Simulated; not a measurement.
# C₃H₅I: one species, many methods

How much do the methods differ for C₃H₅I? The plan is to run it at one geometry with functionals of several rungs and with coupled cluster, and see how far each lands from CCSD(T) at the basis-set limit for the atomisation energy.

The runs use an electronic-structure code, Gaussian basis; functionals in def2-TZVPP, the program's frozen cores in correlated methods.

Plan: LDA (SPW92), PBE-D4, revPBE-D4, BLYP-D4, r2SCAN-D4, B97M-V, PBE0-D4, B3LYP-D4, r2SCANh-D4, r2SCAN0-D4, HSE06-D4, BHLYP-D4, CAM-B3LYP-D4, LC-ωPBE, ωB97X-V, ωB97M-V, B2PLYP, PBE-QIDH; CCSD(T)/def2-SVP; CCSD(T)/def2-TZVPP; MP2/def2-QZVPP; extrapolation to the limit; RPA on PBE.

**1. The relaxed structure**

An earlier PBE0-D4 in a triple-zeta def2 set relaxation fixed the geometry. I takes the def2 core potential; no spin-orbit term is included.

SMILES `C=CCI`, 9 atoms, charge 0, spin multiplicity 1.

Atoms are counted from 1 here; the program's logs count them from 0.

Bond lengths: C1–C2 1.322 Å, C1–H5 1.083 Å, C1–H6 1.084 Å, C2–C3 1.487 Å, C2–H7 1.090 Å, C3–I4 2.139 Å, C3–H8 1.090 Å, C3–H9 1.090 Å. Angles: C2–C1–H5 120.7°, C2–C1–H6 121.6°, H5–C1–H6 117.6°, C1–C2–C3 128.6°, C1–C2–H7 118.9°, C3–C2–H7 112.5°, C2–C3–I4 116.1°, C2–C3–H8 111.2°, C2–C3–H9 111.2°, I4–C3–H8 104.9°, I4–C3–H9 104.9°, H8–C3–H9 107.9°.

**2. LDA**

This LDA is Slater exchange with PW92 correlation.

The input, in.yaml:

```yaml
crystal:
  periodic: [false, false, false]
  atoms:
    - {symbol: C, position_ang: [-0.135336, 1.227266, -0.677650]}
    - {symbol: C, position_ang: [0.552922, 0.183209, -0.247804]}
    - {symbol: C, position_ang: [0.074491, -0.979660, 0.545038]}
    - {symbol: I, position_ang: [-2.000182, -0.973911, 1.065146]}
    - {symbol: H, position_ang: [0.346514, 2.009460, -1.251241]}
    - {symbol: H, position_ang: [-1.194695, 1.334110, -0.472073]}
    - {symbol: H, position_ang: [1.616457, 0.120399, -0.479806]}
    - {symbol: H, position_ang: [0.225943, -1.914668, 0.004677]}
    - {symbol: H, position_ang: [0.602285, -1.052407, 1.496514]}
basis:
  gaussian: {orbitals: def2-TZVPP}
hamiltonian: {xc: lda}
output: {orbitals: {seedname: orbitals}}
```

Run with:

```sh
dft run in.yaml --threads 4 --pin off --events-out ev --progress --plain --max-ram 10444MiB
```

Further steps of the session: PBE-D4 (GGA); revPBE-D4 (GGA); BLYP-D4 (GGA); r2SCAN-D4 (meta-GGA); B97M-V (meta-GGA); PBE0-D4 (hybrid); B3LYP-D4 (hybrid); r2SCANh-D4 (hybrid); r2SCAN0-D4 (hybrid); HSE06-D4 (hybrid); BHLYP-D4 (hybrid); CAM-B3LYP-D4 (range-separated); LC-ωPBE (range-separated); ωB97X-V (range-separated); ωB97M-V (range-separated); B2PLYP (double hybrid); PBE-QIDH (double hybrid); CCSD(T) in def2-SVP; CCSD(T) in def2-TZVPP; MP2 in def2-QZVPP; RPA on PBE orbitals.

**Question.** What will the summary of the whole plan be? Wanted: atomisation energy, CCSD(T)/CBS; farthest beyond LDA; mean size of error, GGA; mean size of error, meta-GGA; mean size of error, hybrid; mean size of error, range-separated; mean size of error, double hybrid; gap, smallest and largest; T1 diagnostic.

**Answer**, as computed:

| quantity | value |
| --- | --- |
| atomisation energy, CCSD(T)/CBS | 3418.5 kJ/mol |
| functionals within 34.2 kJ/mol (1.0 %) | revPBE-D4, BLYP-D4, r2SCAN-D4, B97M-V, PBE0-D4, B3LYP-D4, r2SCANh-D4, HSE06-D4, CAM-B3LYP-D4, LC-ωPBE, ωB97X-V, ωB97M-V, PBE-QIDH |
| farthest beyond LDA | BHLYP-D4 (-102.4 kJ/mol) |
| mean size of error, GGA | 31.4 kJ/mol |
| mean size of error, meta-GGA | 4.5 kJ/mol |
| mean size of error, hybrid | 36.6 kJ/mol |
| mean size of error, range-separated | 15.8 kJ/mol |
| mean size of error, double hybrid | 25.1 kJ/mol |
| gap, smallest and largest | 4.43 eV (BLYP-D4), 11.45 eV (LC-ωPBE) |
| T1 diagnostic | 0.0093 |
| triples share of the correlation energy | 3.3 % |

The LDA atomisation energy is off by 485.9 kJ/mol (14 %): it overbinds. PBE-D4 misses by +81.2 kJ/mol. Double hybrids carry the basis error of their MP2 part in triple zeta, and no dispersion term here, so their miss is partly the set-up's. The rungs meta-GGA, range-separated, double hybrid, GGA miss on average by less than the doubt on the reference (34.2 kJ/mol), so they tie. The reference freezes the cores and leaves out spin-orbit coupling and excitations past (T), and its outer-core shells are covered unevenly, so misses under about 34.2 kJ/mol can't be ranked. All levels share the lack of spin-orbit coupling, which lowers the free heavy atoms and so the true binding. Hartree-Fock recovers 74 % of the binding; the rest is correlation. CCSD(T) in def2-SVP is off by -162.0 kJ/mol, which most functionals beat. The gap grows from 4.4 to 11.4 eV across the functionals, mostly with the share of exact exchange. Against the measured enthalpy of formation, CCSD(T)/CBS is off by -18.2 kJ/mol and PBE-D4 by -99.4 kJ/mol. Left out at every level are anharmonicity, which would lower the calculated values a little, and the spin-orbit lowering of the C, I atoms, which would raise them by several kJ/mol an atom or more for Cl, Br and I; core-valence correlation, missing in the reference, would lower it. Correlated methods include outer-core shells of I, which these sets cover unevenly.

**Sources of the measured values.**

CRC Handbook of Chemistry and Physics reports, for the gas of C3H5I at 298.15 K: enthalpy of formation 91.5 kJ/mol.

Run times: 23 of the runs behind this (inputs of 9 atoms) took 0.85 to 89 s of wall time each (median 3.3 s), on 4 threads of Arm Neoverse V2. For example: BLYP-D4/def2-TZVPP single point, 1.2 s; LC-wPBE/def2-TZVPP single point, 1.7 s; B3LYP-D4/def2-TZVPP single point, 2.9 s; CCSD(T)/def2-SVP single point, 3.4 s; wB97M-V/def2-TZVPP single point, 7 s; PBE0-D4/def2-TZVP vibrational analysis, 89 s. Each time covers all that its run computed. The hosts were shared with other jobs. The program was a development build.
